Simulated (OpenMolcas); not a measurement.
# Pa³⁺ among point charges: CASSCF and CASPT2 levels and susceptibility

Aim: the splitting of the states of Pa³⁺ in the field of 8 point charges, its lowest levels with spin-orbit coupling and its magnetic susceptibility.

Program: OpenMolcas 26.06. Level of theory: state-averaged CASSCF and CASPT2, spin-orbit coupling by RASSI with atomic mean-field integrals. These are calculated values, not measurements, unless marked.

## Step 1: The atom as given

| Item | Value |
| --- | --- |
| Species | Pa³⁺ (protactinium, Z = 91, 88 electrons) |
| Basis | ANO-RCC-VDZP [8s7p5d3f1g], 84 functions |
| Scalar Hamiltonian | DKH2, point nucleus |
| Inactive shells | 1s 2s 2p 3s 3p 3d 4s 4p 4d 4f 5s 5p 5d 6s 6p |
| Active space | 2 electrons in 7 orbitals (5f) |
| Some configurations of this space | 5f² |
| Orbitals | optimised for the highest spin of each parity, averaged over all roots |

The outer shells:

5f2
```
5f [↑ ][↑ ][  ][  ][  ][  ][  ]
```

The ion sits among 8 point charges of -1.5 e arranged as a cube (Oh), 2.56 Å from the ion.

The work runs as a chain of OpenMolcas steps in one folder; each step below is one input file. Labels, J, g values, rates, χT and fits are worked out afterwards by a script from the matrices that RASSI stores. The input lists half of the charges; inversion (Group=XYZ) makes the rest.

## Step 2: GATEWAY and SEWARD: basis and integrals

a.inp reads:

```
&GATEWAY
Coord
1

Pa 0.0 0.0 0.0
Basis=ANO-RCC-VDZP
Group=XYZ
NoMove
AngMom=0.0 0.0 0.0
AMFI
XField
4 Angstrom 0
1.478017 1.478017 1.478017 -1.500000
1.478017 1.478017 -1.478017 -1.500000
1.478017 -1.478017 1.478017 -1.500000
1.478017 -1.478017 -1.478017 -1.500000
&SEWARD
```

The program printed:

```text
Basis set label: PA.ANO-RCC...8S7P5D3F1G.

      Electronic valence basis set:
      ------------------
      Associated Effective Charge  91.000000 au
      Associated Actual Charge     91.000000 au
      Nuclear Model: Point charge

      Shell  nPrim  nBasis  Cartesian Spherical Contaminant
         s      27       8        X
         p      24       7        X
         d      18       5                 X
         f      14       3                 X
         g       6       1                 X
                  Relativistic Douglas-Kroll-Hess integrals:
                    - DKH order of Hamiltonian: 2
                    - DKH order of Properties : 0
                  Atomic mean-field integrals
```

## Step 3: Reference wave functions, triplets of even parity, 21 roots

a.inp reads:

```
&RASSCF
FileOrb=start.orb
Symmetry=1
Spin=3
nActEl=2 0 0
Inactive=21 22
Ras2=0 7
CIRoot=21 21 1
SDav=21
CIMx=300
Iter=120 100
PrWF=0.3
OrbListing=Nothing
MaxOrb=0
>>> COPY $Project.JobIph JOB001
```

start.orb holds the contracted functions of the basis, ordered by shell, or the orbitals of the step before.

The program printed (excerpt; [...] marks lines left out):

```text
[...]
      Number of active orbitals                  7
[...]
      Spin quantum number                      1.0
[...]
      Active orbitals                            0   7
[...]
      Number of CSFs                            21
      Number of root(s) required                21
[...]
      Convergence after 10 iterations
[...]
      Natural orbitals and occupation numbers for root  1
      sym 2:   0.713045  -0.000000   0.018378   0.018378   0.713045   0.268577   0.268577
      Natural orbitals and occupation numbers for root  2
      sym 2:   0.064285   0.000000   0.064285   0.728397   0.728397   0.207319   0.207319
      Natural orbitals and occupation numbers for root  3
      sym 2:   0.721626   0.000000   0.261736   0.016638   0.721626   0.016638   0.261736
::    RASSCF root number  1 Total energy: -27183.94515562
::    RASSCF root number  2 Total energy: -27183.94515562
::    RASSCF root number  3 Total energy: -27183.94515562
[...]
::    RASSCF root number 18 Total energy: -27183.91997494
::    RASSCF root number 19 Total energy: -27183.85485907
::    RASSCF root number 20 Total energy: -27183.85485907
::    RASSCF root number 21 Total energy: -27183.85485907
```

## Step 4: Reference wave functions, singlets of even parity, 28 roots

a.inp reads:

```
&RASSCF
FileOrb=start.orb
Symmetry=1
Spin=1
nActEl=2 0 0
Inactive=21 22
Ras2=0 7
CIRoot=28 28 1
SDav=28
CIMx=300
Iter=120 100
PrWF=0.3
OrbListing=Nothing
MaxOrb=0
CIOnly
>>> COPY $Project.JobIph JOB002
```

The program printed (excerpt; [...] marks lines left out):

```text
[...]
      Number of active orbitals                  7
[...]
      Spin quantum number                      0.0
[...]
      Active orbitals                            0   7
[...]
      Number of CSFs                            28
      Number of root(s) required                28
[...]
      Natural orbitals and occupation numbers for root  1
      sym 2:   0.893886   0.000544   0.006272   0.011718   0.088187   0.399186   0.600208
      Natural orbitals and occupation numbers for root  2
      sym 2:   0.894512   0.000502   0.011391   0.592364   0.407051   0.087497   0.006683
      Natural orbitals and occupation numbers for root  3
      sym 2:   0.813711   0.003321   0.213110   0.000121   0.784663   0.002546   0.182529
::    RASSCF root number  1 Total energy: -27183.92189217
::    RASSCF root number  2 Total energy: -27183.92189217
::    RASSCF root number  3 Total energy: -27183.92189217
[...]
::    RASSCF root number 25 Total energy: -27183.85558566
::    RASSCF root number 26 Total energy: -27183.85558566
::    RASSCF root number 27 Total energy: -27183.85251329
::    RASSCF root number 28 Total energy: -27183.74547174
```

CIOnly: the orbitals of an earlier block are kept, and only the CI is solved.

## Step 5: State interaction with spin-orbit coupling

a.inp reads:

```
&RASSI
NrOfJobIphs=2 21 28
1 2 3 4 5 6 7 8 9 10 11 12 13 14 15 16 17 18 19 20 21
1 2 3 4 5 6 7 8 9 10 11 12 13 14 15 16 17 18 19 20 21 22 23 24 25 26 27
28
IphNames
JOB001
JOB002
EJob
SpinOrbit
DIPRint=1.0
SOCoupling=1000.0
Subsets=2
Property=9
'ANGMOM' 1 'ANGMOM' 2 'ANGMOM' 3 'MLTPL  1' 1 'MLTPL  1' 2 'MLTPL  1' 3
'AMFI' 1 'AMFI' 2 'AMFI' 3
SOProperty=3
'ANGMOM' 1 'ANGMOM' 2 'ANGMOM' 3
```

The program printed:

```text
SPIN-FREE ENERGIES:
  (Shifted by EMIN (a.u.) =     -27183.9451556225)

 SF State       Relative EMIN(au)   Rel lowest level(eV)    D:o, cm**(-1)      L_eff

     1             0.0000000000        0.0000000000              0.0000         4.9
     2             0.0000000000        0.0000000000              0.0000         4.9
     3             0.0000000000        0.0000000000              0.0000         4.9
     4             0.0008628844        0.0234802794            189.3812         5.0
     5             0.0008628844        0.0234802794            189.3812         5.0
     6             0.0063416836        0.1725660018           1391.8387         4.9
     7             0.0063416836        0.1725660018           1391.8387         4.9
     8             0.0063416836        0.1725660018           1391.8387         4.9
     9             0.0066543776        0.1810748396           1460.4671         4.8
    10             0.0066543776        0.1810748396           1460.4671         4.8
    11             0.0066543776        0.1810748396           1460.4671         4.8
    12             0.0172188577        0.4685489876           3779.1024         3.0
    22             0.0232634553        0.6330308666           5105.7383         4.0
    23             0.0232634553        0.6330308666           5105.7383         4.0
    24             0.0232634553        0.6330308666           5105.7383         4.0
    13             0.0237294735        0.6457118700           5208.0175         3.2
    14             0.0237294735        0.6457118700           5208.0175         3.2
    15             0.0237294735        0.6457118700           5208.0175         3.2
    25             0.0240208712        0.6536412037           5271.9718         4.0
    26             0.0240208712        0.6536412037           5271.9718         4.0
    16             0.0251806873        0.6852014091           5526.5221         3.1
    17             0.0251806873        0.6852014091           5526.5221         3.1
    18             0.0251806873        0.6852014091           5526.5221         3.1
    27             0.0266167174        0.7242777789           5841.6942         4.0
    28             0.0266167174        0.7242777789           5841.6942         4.0
    29             0.0266167174        0.7242777789           5841.6942         4.0
    30             0.0292186121        0.7950789383           6412.7441         4.1
    31             0.0635790774        1.7300748334          13953.9946         2.3
    32             0.0635790774        1.7300748334          13953.9946         2.3
    33             0.0705248568        1.9190791189          15478.4170         3.3
    34             0.0705248568        1.9190791189          15478.4170         3.3
    35             0.0705248568        1.9190791189          15478.4170         3.3
    36             0.0783977581        2.1333116765          17206.3191         5.8
    37             0.0783977581        2.1333116765          17206.3191         5.8
    38             0.0788413205        2.1453816248          17303.6698         6.0
    39             0.0792210624        2.1557149284          17387.0135         5.6
    40             0.0792210624        2.1557149284          17387.0135         5.6
    41             0.0792210624        2.1557149284          17387.0135         5.6
    42             0.0883317541        2.4036294795          19386.5792         5.7
    43             0.0883317541        2.4036294795          19386.5792         5.7
Eigenvalues of complex Hamiltonian:
   -----------------------------------
  (Shifted by EMIN (a.u.) =     -27183.9451556225)

 SO State       Relative EMIN(au)   Rel lowest level(eV)    D:o, cm**(-1)     J-value

     1            -0.0250876106        0.0000000000              0.0000         3.1
     2            -0.0250876106        0.0000000000              0.0000         3.0
     3            -0.0250876105        0.0000000001              0.0000         3.3
     4            -0.0215403430        0.0965260682            778.5352         2.8
     5            -0.0215403430        0.0965260678            778.5352         3.4
     6            -0.0203797082        0.1281085505           1033.2651         3.4
     7            -0.0203797082        0.1281085506           1033.2651         2.3
     8            -0.0203797081        0.1281085509           1033.2651         3.7
     9            -0.0194575575        0.1532015486           1235.6538         3.2
    10            -0.0020462598        0.6269870956           5056.9920         3.5
    11            -0.0020462598        0.6269870958           5056.9920         4.2
    12            -0.0020462598        0.6269870957           5056.9920         4.2
    13            -0.0013973561        0.6446446635           5199.4099         3.2
    14            -0.0013973561        0.6446446641           5199.4099         4.6
    15            -0.0010669765        0.6536347502           5271.9198         3.3
    16            -0.0010669765        0.6536347500           5271.9198         3.0
    17            -0.0010669765        0.6536347506           5271.9198         2.9
    18             0.0020418765        0.7382309497           5954.2342         3.5
    19             0.0020418765        0.7382309500           5954.2342         3.5
    20             0.0020418765        0.7382309504           5954.2342         4.7
    21             0.0039149172        0.7891989851           6365.3191         1.3
    22             0.0039149172        0.7891989852           6365.3191         1.9
    23             0.0043710556        0.8016111421           6465.4299         3.0
    24             0.0043710556        0.8016111419           6465.4299         2.9
    25             0.0043710556        0.8016111420           6465.4299         2.9
    26             0.0147698083        1.0845756202           8747.6923         3.1
    27             0.0147698083        1.0845756205           8747.6923         3.1
    28             0.0147698084        1.0845756207           8747.6923         3.5
    29             0.0155089247        1.1046880010           8909.9096         4.3
    30             0.0159079162        1.1155451118           8997.4781         3.0
    31             0.0160734401        1.1200492474           9033.8064         4.2
    32             0.0160734401        1.1200492468           9033.8064         3.4
    33             0.0160734401        1.1200492473           9033.8064         4.2
    34             0.0172741128        1.1527212156           9297.3236         3.4
    35             0.0172741128        1.1527212154           9297.3236         3.5
    36             0.0184145109        1.1837530303           9547.6121         2.6
    37             0.0184145109        1.1837530301           9547.6121         3.1
    38             0.0184145109        1.1837530301           9547.6121         3.1
    39             0.0198850874        1.2237694555           9870.3663         4.3
    40             0.0198850874        1.2237694556           9870.3663         5.2
    41             0.0198850874        1.2237694554           9870.3663         4.6
Weights of the five most important spin-orbit-free states for each spin-orbit state.

 SO State  Total energy (au)           Spin-free states, spin, and weights
 -------------------------------------------------------------------------------------------------------
    1        -0.025088       3 1.0  0.2920    5 1.0  0.1890    2 1.0  0.1540    4 1.0  0.1496    1 1.0  0.1310
    2        -0.025088       3 1.0  0.2559    1 1.0  0.2458    5 1.0  0.1771    4 1.0  0.1615    2 1.0  0.0752
    3        -0.025088       2 1.0  0.3477    1 1.0  0.2002    4 1.0  0.1968    5 1.0  0.1418   22 0.0  0.0684
    4        -0.021540      11 1.0  0.2234    3 1.0  0.2040   10 1.0  0.1885    2 1.0  0.0838   26 0.0  0.0808
    5        -0.021540       9 1.0  0.2654    1 1.0  0.1681    2 1.0  0.1554   10 1.0  0.1046   25 0.0  0.0808
    6        -0.020380       4 1.0  0.1806    6 1.0  0.1702    8 1.0  0.1493   11 1.0  0.1194   10 1.0  0.1024
    7        -0.020380       6 1.0  0.1629    7 1.0  0.1485   10 1.0  0.1447    4 1.0  0.1417   11 1.0  0.0971
    8        -0.020380       5 1.0  0.2101    7 1.0  0.1710    8 1.0  0.1621    9 1.0  0.1524   11 1.0  0.0947
    9        -0.019458       8 1.0  0.2858    7 1.0  0.2858    6 1.0  0.2858   30 0.0  0.0738    1 1.0  0.0148
   10        -0.002046       4 1.0  0.2089    1 1.0  0.2051    2 1.0  0.1979    5 1.0  0.1726   11 1.0  0.0635
   11        -0.002046       1 1.0  0.2076    5 1.0  0.2011    3 1.0  0.1973    4 1.0  0.1804    9 1.0  0.0638
   12        -0.002046       2 1.0  0.2070    3 1.0  0.2057    5 1.0  0.1985    4 1.0  0.1830   10 1.0  0.0597
```

These steps: 8.2 s of run time, 1 thread, shared host.

States without spin-orbit coupling:

```
state  degeneracy  E (cm-1)  free-ion L (%)
  3T1           3         0          H (98)
   3E           2       189         H (100)
  3T1           3      1392          H (97)
  3T2           3      1460          H (92)
  3A2           1      3779         F (100)
  1T2           3      5106          G (99)
  3T2           3      5208          F (92)
   1E           2      5272          G (99)
  3T1           3      5527          F (95)
  1T1           3      5842          G (98)
  1A1           1      6413          G (95)
   1E           2     13954          D (94)
  1T2           3     15478          D (77)
   1E           2     17206          I (95)
  1A2           1     17304         I (100)
  1T2           3     17387          I (88)
  1T2           3     19387          I (89)
  1T1           3     19658          I (98)
  3T1           3     19818          P (99)
  1A1           1     20333          I (96)
  1A1           1     43826          S (99)
```

With spin-orbit coupling:

```json
{"E (cm-1)": "0.0", "Degeneracy": "3", "Label": "T2", "2S+1": "3", "J": "3.97", "abs mJ (%)": "3 (58)"}
{"E (cm-1)": "778.5", "Degeneracy": "2", "Label": "E", "2S+1": "3", "J": "3.95", "abs mJ (%)": "2 (50)"}
{"E (cm-1)": "1033", "Degeneracy": "3", "Label": "T1", "2S+1": "3", "J": "3.99", "abs mJ (%)": "1 (57)"}
{"E (cm-1)": "1236", "Degeneracy": "1", "Label": "A1", "2S+1": "3", "J": "3.99", "abs mJ (%)": "0 (58)"}
{"E (cm-1)": "5057", "Degeneracy": "3", "Label": "T1", "2S+1": "3", "J": "4.93", "abs mJ (%)": "3 (55)"}
{"E (cm-1)": "5199", "Degeneracy": "2", "Label": "E", "2S+1": "3", "J": "4.94", "abs mJ (%)": "2 (50)"}
{"E (cm-1)": "5272", "Degeneracy": "3", "Label": "T2", "2S+1": "3", "J": "3.87", "abs mJ (%)": "1 (46)"}
{"E (cm-1)": "5954", "Degeneracy": "3", "Label": "T1", "2S+1": "3", "J": "4.97", "abs mJ (%)": "5 (34)"}
{"E (cm-1)": "6365", "Degeneracy": "2", "Label": "E", "2S+1": "3", "J": "2.07", "abs mJ (%)": "2 (50)"}
{"E (cm-1)": "6465", "Degeneracy": "3", "Label": "T2", "2S+1": "3", "J": "3.69", "abs mJ (%)": "1 (47)"}
{"E (cm-1)": "8748", "Degeneracy": "3", "Label": "T2", "2S+1": "3", "J": "4.08", "abs mJ (%)": "3 (53)"}
{"E (cm-1)": "8910", "Degeneracy": "1", "Label": "A1", "2S+1": "3", "J": "5.40", "abs mJ (%)": "4 (73)"}
{"E (cm-1)": "8997", "Degeneracy": "1", "Label": "A2", "2S+1": "3", "J": "3.72", "abs mJ (%)": "2 (94)"}
{"E (cm-1)": "9034", "Degeneracy": "3", "Label": "T1", "2S+1": "3", "J": "4.96", "abs mJ (%)": "1 (35)"}
{"E (cm-1)": "9297", "Degeneracy": "2", "Label": "E", "2S+1": "3", "J": "4.34", "abs mJ (%)": "2 (45)"}
{"E (cm-1)": "9548", "Degeneracy": "3", "Label": "T2", "2S+1": "3", "J": "3.67", "abs mJ (%)": "1 (40)"}
{"E (cm-1)": "9870", "Degeneracy": "3", "Label": "T2", "2S+1": "3", "J": "5.86", "abs mJ (%)": "5 (41)"}
{"E (cm-1)": "9927", "Degeneracy": "3", "Label": "T1", "2S+1": "3", "J": "4.00", "abs mJ (%)": "3 (37)"}
{"E (cm-1)": "10413", "Degeneracy": "3", "Label": "T1", "2S+1": "3", "J": "4.44", "abs mJ (%)": "1 (37)"}
{"E (cm-1)": "10434", "Degeneracy": "1", "Label": "A1", "2S+1": "3", "J": "4.71", "abs mJ (%)": "4 (56)"}
{"E (cm-1)": "10926", "Degeneracy": "2", "Label": "E", "2S+1": "3", "J": "5.70", "abs mJ (%)": "0 (40)"}
{"E (cm-1)": "11091", "Degeneracy": "3", "Label": "T2", "2S+1": "3", "J": "5.53", "abs mJ (%)": "1 (43)"}
{"E (cm-1)": "11405", "Degeneracy": "1", "Label": "A2", "2S+1": "3", "J": "5.52", "abs mJ (%)": "2 (75)"}
{"E (cm-1)": "14853", "Degeneracy": "3", "Label": "T2", "2S+1": "3", "J": "4.01", "abs mJ (%)": "3 (57)"}
```

Powder χT (cm³ K/mol): 1.02 at 2 K, 1.02 at 5 K, 1.03 at 10 K, 1.03 at 20 K, 1.06 at 50 K, 1.11 at 100 K, 1.15 at 150 K, 1.20 at 200 K, 1.24 at 250 K, 1.28 at 300 K.

Stevens parameters of the J = 4 multiplet, 1236 cm⁻¹ wide (cm⁻¹): B40 = 4.076e-01, B44 = 2.055e+00, B60 = 6.400e-04, B64 = -1.395e-02.

Orbitals of the lowest block (energies include the constant potential of the surroundings):

```
shell     space  energy (hartree)  mean occupation  ⟨r²⟩ (bohr²)
   1s  inactive        -4147.8593            2.000      0.000241
   2s  inactive         -778.4553            2.000       0.00396
   2p  inactive         -655.1552            6.000       0.00350
   3s  inactive         -197.6818            2.000        0.0258
   3p  inactive         -162.6747            6.000        0.0273
   3d  inactive         -129.1360           10.000        0.0230
   4s  inactive          -50.4108            2.000         0.120
   4p  inactive          -38.7151            6.000         0.138
   4d  inactive          -25.8802           10.000         0.152
   4f  inactive          -12.4251           14.000         0.153
   5s  inactive          -10.3124            2.000         0.528
   5p  inactive           -6.5994            6.000         0.661
   5d  inactive           -2.2615           10.000         0.938
   5f      RAS2                              2.000          2.74
   6s  inactive           -0.3670            2.000          2.62
   6p  inactive            0.6423            6.000          3.73
```

(Continued in part 2 of 2.)

Timing: of two timed runs behind this, the shorter took 8.2 s of wall time and the longer 12 s, on one thread (processor not recorded).
